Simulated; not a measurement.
# Os (Fm-3m): all-electron equation of state, by script

Where is the equilibrium volume of Os (Fm-3m) with all electrons, and how stiff is it? Aim: an all-electron equation of state, for Os (Fm-3m), run from a script.

This is Os in the fcc structure; at room conditions it is hcp.

All numbers are computed with an electronic-structure code through its Python package. Level of theory: DFT PBE, all-electron LAPW.

## 1. The system

The structure is cubic, space group Fm-3m (No. 225). The conventional cell has a = 3.890 Å, b = 3.890 Å, c = 3.890 Å, α = 90.00°, β = 90.00°, γ = 90.00°. Os (site symmetry m-3m) has 12 Os at 2.75 Å as nearest neighbours.

No structure file is read: the coordinates are typed or built in the script.

## 2. The script

Contents of os_eos_lapw.py:

```python
import warnings

import dft as az
from ase.eos import EquationOfState
from ase.units import GPa
import numpy as np

vectors0 = np.array([
    [0.0, 1.945, 1.945],
    [1.945, 0.0, 1.945],
    [1.945, 1.945, 0.0],
])
sites = [
    ("Os", (0.0, 0.0, 0.0)),
]


def build(cell):
    crystal = az.Crystal(lattice=az.Lattice.of(cell))
    for symbol, position in sites:
        crystal = crystal.atom(symbol, position)
    return crystal


def main() -> None:
    warnings.simplefilter("ignore", az.DeckWarning)

    volumes, energies = [], []
    for scale in np.linspace(0.94, 1.06, 5):
        cell = vectors0 * scale ** (1 / 3)
        base = (
            build(cell).calculation()
            .occupations("Fermi-Dirac", width=100 * az.meV)
            .functional("PBE")
            .kpoints(10, 10, 10)
            .pseudopotentials("all_electron", lapw=True)
        )
        rep = base.run(threads=1).report
        volumes.append(abs(np.linalg.det(cell)) / len(sites))
        energies.append(rep["free_energy_ev"] / len(sites))
        print(f"{scale:.3f} {volumes[-1]:9.4f} A^3/atom {energies[-1]:16.5f} eV/atom  +- {1000 * rep['lapw_basis_errors']['total_ev_per_atom']:.2f} meV")
    v0, e0, bulk = EquationOfState(volumes, energies, eos="birchmurnaghan").fit()
    print(f"V0 = {v0:.4f} A^3/atom, B0 = {bulk / GPa:.1f} GPa")


if __name__ == "__main__":
    main()
```

## 3. Launch

Command:

```
> python os_eos_lapw.py
```

Standard output:

```text
0.940   13.8330 A^3/atom    -469425.73381 eV/atom  +- 0.06 meV
0.970   14.2745 A^3/atom    -469425.75855 eV/atom  +- 0.06 meV
1.000   14.7160 A^3/atom    -469425.74931 eV/atom  +- 0.06 meV
1.030   15.1574 A^3/atom    -469425.71164 eV/atom  +- 0.06 meV
1.060   15.5989 A^3/atom    -469425.65022 eV/atom  +- 0.06 meV
V0 = 14.3633 A^3/atom, B0 = 385.6 GPa
```

It took 60 s on 1 thread of Arm Neoverse N1, shared host; peak memory 0.38 GiB.

Lines on the test bed's own set-up are left out of the output.

## 4. The engine's runs

From the records of these 5 runs:

```
run  volume (Å³/atom)  energy from run 2 (meV/atom)  SCF cycles  CPU time (s)
  1            13.833                         24.75           8            12
  2            14.274                          0.00           8            12
  3            14.716                          9.24           8            12
  4            15.157                         46.92           8            12
  5            15.599                        108.33           8            11
```

Energies are free energies F = E - TS of the smeared occupations. 

## 5. Summary of results

| quantity | value |
| --- | --- |
| runs compared | 5 |
| range of energy | 108.33 meV/atom |
| lowest point, volume (Å³/atom) | 14.274 |
| equilibrium volume (fit) | 14.36 Å³/atom |
| bulk modulus (fit) | 386 GPa |

A third-order Birch-Murnaghan fit through the 5 points has its minimum at 14.36 Å³ an atom, 2.4 % below the typed cell, with a bulk modulus of 386 GPa and dB/dP = 4.8. From that minimum the energy rises by 25.4 meV an atom on the compressed side and 109.0 meV on the expanded side. Reading the output:
- All-electron totals depend on functional, relativistic treatment and basis; only differences at equal settings carry meaning.
- For a metal this k-point mesh is coarse: on a finer one energies can move by several to tens of meV an atom and pressures by half a GPa or more, differences at one mesh by less.
- Spin-orbit coupling, which matters for elements this heavy, is left out.
- This isn't the structure that Os takes at ambient conditions.
